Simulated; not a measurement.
**CH7Al2B: single points with varied inputs**

How do the results and run time of CH7Al2B respond when the settings are drawn wide?

The runs use an electronic-structure code, Gaussian basis; the settings change from run to run.

### 1 The relaxed structure

The geometry comes from an earlier relaxation with PBE0-D4 in a triple-zeta def2 set; it is a stationary point, not always the lowest conformer.

SMILES `C[BH][AlH][AlH2]`, 11 atoms, charge 0, spin multiplicity 1.

Atoms are counted from 1 here; the program's logs count them from 0.

Bond lengths: C1–B2 1.560 Å, C1–H5 1.104 Å, C1–H6 1.091 Å, C1–H7 1.095 Å, B2–Al3 2.123 Å, B2–H8 1.208 Å, Al3–Al4 2.592 Å, Al3–H9 1.603 Å, Al4–H10 1.597 Å, Al4–H11 1.598 Å. Angles: B2–C1–H5 104.4°, B2–C1–H6 117.4°, B2–C1–H7 112.9°, H5–C1–H6 107.0°, H5–C1–H7 104.6°, H6–C1–H7 109.5°, C1–B2–Al3 127.3°, C1–B2–H8 115.3°, Al3–B2–H8 117.2°, B2–Al3–Al4 123.5°, B2–Al3–H9 118.8°, Al4–Al3–H9 117.7°, Al3–Al4–H10 122.5°, Al3–Al4–H11 122.0°, H10–Al4–H11 115.6°.

### 2 B3LYP/6-31++G**

Set apart from the defaults: a point charge of 2.00 e beside it, D3(BJ) dispersion, relativity set to scalar.

Input file in.yaml:

```yaml
crystal:
  periodic: [false, false, false]
  atoms:
    - {symbol: C, position_ang: [-2.177163, 0.297361, -0.214198]}
    - {symbol: B, position_ang: [-0.980396, 0.315721, 0.786046]}
    - {symbol: Al, position_ang: [0.801068, -0.833749, 0.682544]}
    - {symbol: Al, position_ang: [2.888000, -0.121864, -0.680604]}
    - {symbol: H, position_ang: [-2.036341, 1.204802, -0.826459]}
    - {symbol: H, position_ang: [-2.241257, -0.545240, -0.904094]}
    - {symbol: H, position_ang: [-3.144710, 0.442882, 0.276788]}
    - {symbol: H, position_ang: [-1.055605, 1.140231, 1.665229]}
    - {symbol: H, position_ang: [0.883800, -2.205405, 1.508493]}
    - {symbol: H, position_ang: [4.041739, 0.795623, -0.065288]}
    - {symbol: H, position_ang: [3.086365, -0.547562, -2.207857]}
basis:
  gaussian: {orbitals: "6-31++G**", point_charges: [{charge: 2.00, position_ang: [7.310, -0.649, -0.364]}]}
hamiltonian: {xc: {name: B3LYP}, dispersion: d3bj, pseudopotentials: {relativity: scalar}}
output: {forces: true}
```

Launch:

```
> dft run in.yaml --threads 2 --pin off --events-out ev --progress --plain --max-ram 4352MiB
```

The log of the run, cut to the lines that bear on the results:

```text
Functional definition: B3LYP
  name "B3LYP"
  cite "Stephens, Devlin, Chabalowski & Frisch, J. Phys. Chem. 98, 11623 (1994) doi:10.1021/j100096a001"
  cite "Becke, Phys. Rev. A 38, 3098 (1988) doi:10.1103/PhysRevA.38.3098"
  cite "Lee, Yang & Parr, Phys. Rev. B 37, 785 (1988) doi:10.1103/PhysRevB.37.785"
  cite "Vosko, Wilk & Nusair, Can. J. Phys. 58, 1200 (1980) doi:10.1139/p80-159"
[...]
1095 factors; integrals over basis functions are off by at most 1.3e-3 eV
[...]
a density is far from that of the atoms, so the factors are made again for it
1157 factors; integrals over basis functions are off by at most 1.0e-3 eV
[...]
mean field -15043.89762087 eV, -552.8530404469 hartree, gradient 1.2e-5 eV, S^2 0.000000; 0 other end points of the search recorded, 0 dependent functions left out
[...]
reference -15043.89803253 eV, -552.8530555751 hartree; 22, 22 occupied and 104, 104 virtual orbitals, 1157 factors
Total energy: -15044.22847646 eV, -552.8651991656 hartree
Relativity: scalar
Atom 0 at    -2.177163     0.297361    -0.214198 Å, force     0.367246    -0.433721     0.041305 eV/Å
Atom 1 at    -0.980396     0.315721     0.786046 Å, force    -0.843577     0.992707    -0.313965 eV/Å
Atom 2 at     0.801068    -0.833749     0.682544 Å, force    -0.479898    -0.484810     0.158886 eV/Å
Atom 3 at     2.888000    -0.121864    -0.680604 Å, force     0.128840     0.549191    -0.105184 eV/Å
Atom 4 at    -2.036341     1.204802    -0.826459 Å, force     0.102361     0.100757    -0.049670 eV/Å
Atom 5 at    -2.241257    -0.545240    -0.904094 Å, force    -0.086236    -0.027291    -0.093574 eV/Å
Atom 6 at    -3.144710     0.442882     0.276788 Å, force    -0.003137    -0.021382     0.133810 eV/Å
Atom 7 at    -1.055605     1.140231     1.665229 Å, force     0.347138    -0.305560     0.100788 eV/Å
Atom 8 at     0.883800    -2.205405     1.508493 Å, force     0.392458     0.135052    -0.153383 eV/Å
Atom 9 at     4.041739     0.795623    -0.065288 Å, force     0.797780    -0.381570     0.413202 eV/Å
Atom 10 at     3.086365    -0.547562    -2.207857 Å, force     0.791256    -0.478477     0.387196 eV/Å
Dipole moment:    -3.387408     0.174237     0.564029 e Å
```

It took 9 s on 2 threads of Intel Xeon Platinum 8175M at 2.50GHz, shared host.

Largest force 1.340 eV/Å, dipole 16.52 D.

### 3 B97/def2-SVP

Set apart from the defaults: multiplicity 3, atoms shaken by 0.08 Å.

Input file in.yaml:

```yaml
crystal:
  periodic: [false, false, false]
  atoms:
    - {symbol: C, position_ang: [-2.239540, 0.255086, -0.244745]}
    - {symbol: B, position_ang: [-1.045273, 0.287548, 0.829503]}
    - {symbol: Al, position_ang: [0.825198, -0.726163, 0.584087]}
    - {symbol: Al, position_ang: [2.860793, -0.064644, -0.792354]}
    - {symbol: H, position_ang: [-2.029858, 1.279964, -0.883891]}
    - {symbol: H, position_ang: [-2.142263, -0.423124, -0.880339]}
    - {symbol: H, position_ang: [-3.136801, 0.569502, 0.031198]}
    - {symbol: H, position_ang: [-0.948255, 1.152474, 1.600070]}
    - {symbol: H, position_ang: [0.872256, -2.047163, 1.588165]}
    - {symbol: H, position_ang: [4.096532, 0.746313, -0.215208]}
    - {symbol: H, position_ang: [3.105655, -0.634390, -2.230658]}
basis:
  gaussian: {orbitals: def2-SVP}
magnetization: {spin_polarized: true, initial_magnetization: 2}
hamiltonian: {xc: {name: B97}}
output: {forces: true}
```

Same command.

The log of the run, cut to the lines that bear on the results:

```text
Functional definition: B97
  name "B97"
  cite "Becke, J. Chem. Phys. 107, 8554 (1997) doi:10.1063/1.475007"
[...]
      + integral(e_c_pw_opposite_spin*poly(b97_u_opposite, cos0, cos1, cos2))
969 factors; integrals over basis functions are off by at most 1.1e-3 eV
[...]
mean field -15007.83294374 eV, -551.5276880079 hartree, gradient 1.8e-5 eV, S^2 2.011383; 6 other end points of the search recorded, 0 dependent functions left out
[...]
reference -15007.83297808 eV, -551.5276892700 hartree; 23, 21 occupied and 76, 78 virtual orbitals, 969 factors
Total energy: -15007.83297808 eV, -551.5276892700 hartree
Atom 0 at    -2.239540     0.255086    -0.244745 Å, force     5.704911     7.878086     2.884201 eV/Å
Atom 1 at    -1.045273     0.287548     0.829503 Å, force    -1.945508    -0.122421    -1.370283 eV/Å
Atom 2 at     0.825198    -0.726163     0.584087 Å, force     0.089022    -0.789371     0.899626 eV/Å
Atom 3 at     2.860793    -0.064644    -0.792354 Å, force     0.387438     0.001699    -0.073557 eV/Å
Atom 4 at    -2.029858     1.279964    -0.883891 Å, force     0.063914    -1.936570     0.888023 eV/Å
Atom 5 at    -2.142263    -0.423124    -0.880339 Å, force     0.046109    -6.739031    -6.104339 eV/Å
Atom 6 at    -3.136801     0.569502     0.031198 Å, force    -4.849003     0.470919     2.109602 eV/Å
Atom 7 at    -0.948255     1.152474     1.600070 Å, force     0.816448     0.690268     1.244646 eV/Å
Atom 8 at     0.872256    -2.047163     1.588165 Å, force     0.021509     0.415782    -0.265533 eV/Å
Atom 9 at     4.096532     0.746313    -0.215208 Å, force    -0.106559     0.228640     0.271090 eV/Å
Atom 10 at     3.105655    -0.634390    -2.230658 Å, force    -0.228281    -0.098000    -0.483476 eV/Å
Dipole moment:    -0.060067     0.034682    -0.130876 e Å
```

It took 23 s on 2 threads of Intel Xeon Platinum 8175M at 2.50GHz, shared host.

Largest force 10.145 eV/Å, dipole 0.71 D, ⟨S²⟩ 2.011.

### 4 wB97M-V/6-31++G**

Set apart from the defaults: charge +1, multiplicity 2, atoms shaken by 0.03 Å, high accuracy.

Input file in.yaml:

```yaml
crystal:
  periodic: [false, false, false]
  atoms:
    - {symbol: C, position_ang: [-2.211720, 0.351465, -0.163350]}
    - {symbol: B, position_ang: [-0.971686, 0.264198, 0.794944]}
    - {symbol: Al, position_ang: [0.782840, -0.824819, 0.700219]}
    - {symbol: Al, position_ang: [2.893524, -0.120995, -0.649739]}
    - {symbol: H, position_ang: [-2.028886, 1.172923, -0.819629]}
    - {symbol: H, position_ang: [-2.291144, -0.523785, -0.946314]}
    - {symbol: H, position_ang: [-3.191682, 0.430650, 0.299196]}
    - {symbol: H, position_ang: [-1.076690, 1.132714, 1.603513]}
    - {symbol: H, position_ang: [0.929525, -2.246288, 1.541577]}
    - {symbol: H, position_ang: [4.042574, 0.765165, -0.060254]}
    - {symbol: H, position_ang: [3.132541, -0.517934, -2.210024]}
basis:
  gaussian: {orbitals: "6-31++G**"}
total_charge: 1
magnetization: {spin_polarized: true, initial_magnetization: 1}
hamiltonian: {xc: {name: wB97M-V}}
accuracy: high
output: {forces: true}
```

Launched as before.

The log of the run:

```text
Functional definition: wB97M-V
  name "wB97M-V"
  cite "Mardirossian & Head-Gordon, J. Chem. Phys. 144, 214110 (2016) doi:10.1063/1.4952647"
  cite "Becke, J. Chem. Phys. 107, 8554 (1997) doi:10.1063/1.475007"
  cite "Vydrov & Van Voorhis, J. Chem. Phys. 133, 244103 (2010) doi:10.1063/1.3521275"
  # Of w^i u^j: cxij and so on, Table III.
  parameter omega = 0.3/bohr
  parameter cx = 0.15
  parameter cx01 = 1.007
  parameter cx10 = 0.259
  parameter css00 = 0.443
  parameter css04 = -1.437
  parameter css10 = -4.535
  parameter css20 = -3.390
  parameter css43 = 4.278
  parameter cos00 = 1.000
  parameter cos10 = 1.358
  parameter cos20 = 2.924
  parameter cos21 = -8.812
  parameter cos60 = -1.390
  parameter cos61 = 9.142
  parameter b = 6.0
  parameter c = 0.01
  gx(w, u) = 1 - cx + cx01*u + cx10*w
  gss(w, u) = css00 + css04*u^4 + css10*w + css20*w^2 + css43*w^4*u^3
  gos(w, u) = cos00 + cos10*w + (cos20 + cos21*u)*w^2 + (cos60 + cos61*u)*w^6
  exchange = spin_sum(e_x_unif_sr(omega)*gx(b97_w, b97_u_x)) + cx*exact_x_sr(omega) + exact_x_lr(omega)
  correlation = spin_sum(e_c_pw_mod_same_spin*gss(b97_w, b97_u_same))
      + integral(e_c_pw_mod_opposite_spin*gos(b97_w_opposite, b97_u_opposite)) + vv10(b, c)
2656 factors; integrals over basis functions are off by at most 3.5e-9 eV
621 factors; integrals over basis functions are off by at most 2.2e-9 eV
mean field evaluation 1: about -14996.2801 eV, gradient 4.4e1 eV
mean field evaluation 2: about -14984.6711 eV, gradient 5.4e1 eV
mean field evaluation 4: about -15007.4401 eV, gradient 2.4e0 eV
mean field evaluation 8: about -15007.6061 eV, gradient 5.4e-1 eV
mean field evaluation 16: about -15007.6353 eV, gradient 1.2e-2 eV
mean field evaluation 32: about -15007.6353 eV, gradient 1.4e-6 eV
mean field -15007.63528259 eV, -551.5204240946 hartree, gradient 7.1e-8 eV, S^2 0.759069; 2 other end points of the search recorded, 0 dependent functions left out
the calculation of the forces begins
reference -15007.63529218 eV, -551.5204244472 hartree; 22, 21 occupied and 104, 105 virtual orbitals, 2656 factors
Total energy: -15007.63529218 eV, -551.5204244472 hartree
Atom 0 at    -2.211720     0.351465    -0.163350 Å, force     0.655971    -3.933477    -1.430858 eV/Å
Atom 1 at    -0.971686     0.264198     0.794944 Å, force    -2.183194     2.063120    -0.883529 eV/Å
Atom 2 at     0.782840    -0.824819     0.700219 Å, force    -0.081037    -1.952789     1.223960 eV/Å
Atom 3 at     2.893524    -0.120995    -0.649739 Å, force     1.381715     0.448341    -1.692622 eV/Å
Atom 4 at    -2.028886     1.172923    -0.819629 Å, force     0.184673     1.307517    -0.437111 eV/Å
Atom 5 at    -2.291144    -0.523785    -0.946314 Å, force     0.019829     1.366484     1.430259 eV/Å
Atom 6 at    -3.191682     0.430650     0.299196 Å, force    -0.021407     0.297493     0.329115 eV/Å
Atom 7 at    -1.076690     1.132714     1.603513 Å, force     0.750884    -0.274417     0.740258 eV/Å
Atom 8 at     0.929525    -2.246288     1.541577 Å, force     0.177823     0.830567    -0.578487 eV/Å
Atom 9 at     4.042574     0.765165    -0.060254 Å, force    -0.226262     0.055478     0.655870 eV/Å
Atom 10 at     3.132541    -0.517934    -2.210024 Å, force    -0.658996    -0.208316     0.643144 eV/Å
Dipole moment:     0.245576     0.003991    -0.011916 e Å
```

Run time: 2.1 min. Hardware: 2 threads of Intel Xeon Platinum 8175M at 2.50GHz, shared host; peak memory 1.7 GiB.

Largest force 4.237 eV/Å, ⟨S²⟩ 0.759.

### 5 wPBEh/6-31++G**

This run has a grid of angular degree 47.

Input file in.yaml:

```yaml
crystal:
  periodic: [false, false, false]
  atoms:
    - {symbol: C, position_ang: [-2.177163, 0.297361, -0.214198]}
    - {symbol: B, position_ang: [-0.980396, 0.315721, 0.786046]}
    - {symbol: Al, position_ang: [0.801068, -0.833749, 0.682544]}
    - {symbol: Al, position_ang: [2.888000, -0.121864, -0.680604]}
    - {symbol: H, position_ang: [-2.036341, 1.204802, -0.826459]}
    - {symbol: H, position_ang: [-2.241257, -0.545240, -0.904094]}
    - {symbol: H, position_ang: [-3.144710, 0.442882, 0.276788]}
    - {symbol: H, position_ang: [-1.055605, 1.140231, 1.665229]}
    - {symbol: H, position_ang: [0.883800, -2.205405, 1.508493]}
    - {symbol: H, position_ang: [4.041739, 0.795623, -0.065288]}
    - {symbol: H, position_ang: [3.086365, -0.547562, -2.207857]}
basis:
  gaussian: {orbitals: "6-31++G**", final_grid: {core_spheres: 20, valence_spheres: 16, degree: 47}}
hamiltonian: {xc: {name: wPBEh}}
output: {forces: true}
```

Launched as before.

The log of the run, cut to the lines that bear on the results:

```text
Functional definition: wPBEh
  name "wPBEh"
  cite "Heyd, Scuseria & Ernzerhof, J. Chem. Phys. 118, 8207 (2003) doi:10.1063/1.1564060"
  cite "Krukau, Vydrov, Izmaylov & Scuseria, J. Chem. Phys. 125, 224106 (2006) doi:10.1063/1.2404663"
  cite "Heyd & Scuseria, J. Chem. Phys. 120, 7274 (2004) doi:10.1063/1.1668634"
  cite "Ernzerhof & Perdew, J. Chem. Phys. 109, 3313 (1998) doi:10.1063/1.476928"
  cite "Perdew, Burke & Ernzerhof, Phys. Rev. Lett. 77, 3865 (1996) doi:10.1103/PhysRevLett.77.3865"
  parent pbe
[...]
1095 factors; integrals over basis functions are off by at most 1.3e-3 eV
151 factors; integrals over basis functions are off by at most 1.0e-6 eV
[...]
mean field -15011.18764896 eV, -551.6509711509 hartree, gradient 1.9e-5 eV, S^2 0.000000; 0 other end points of the search recorded, 0 dependent functions left out
[...]
Atom 1 at    -0.980396     0.315721     0.786046 Å, force     0.043131     0.008522     0.083452 eV/Å
Atom 2 at     0.801068    -0.833749     0.682544 Å, force     0.038993     0.016183    -0.027629 eV/Å
Atom 3 at     2.888000    -0.121864    -0.680604 Å, force    -0.032168    -0.026715     0.033719 eV/Å
Atom 4 at    -2.036341     1.204802    -0.826459 Å, force     0.000313     0.041960    -0.035233 eV/Å
Atom 5 at    -2.241257    -0.545240    -0.904094 Å, force    -0.017946    -0.057327    -0.051386 eV/Å
Atom 6 at    -3.144710     0.442882     0.276788 Å, force    -0.069516     0.001887     0.029305 eV/Å
Atom 7 at    -1.055605     1.140231     1.665229 Å, force     0.003874     0.028996     0.031722 eV/Å
Atom 8 at     0.883800    -2.205405     1.508493 Å, force     0.007034    -0.053602     0.032599 eV/Å
Atom 9 at     4.041739     0.795623    -0.065288 Å, force     0.050431     0.038432     0.018091 eV/Å
Atom 10 at     3.086365    -0.547562    -2.207857 Å, force     0.014172    -0.012161    -0.063912 eV/Å
Dipole moment:    -0.257113     0.069156    -0.044394 e Å
```

It took 7 s on 2 threads of Intel Xeon Platinum 8175M at 2.50GHz, shared host.

Largest force 0.094 eV/Å, dipole 1.30 D.

[end of part 1 of 2]
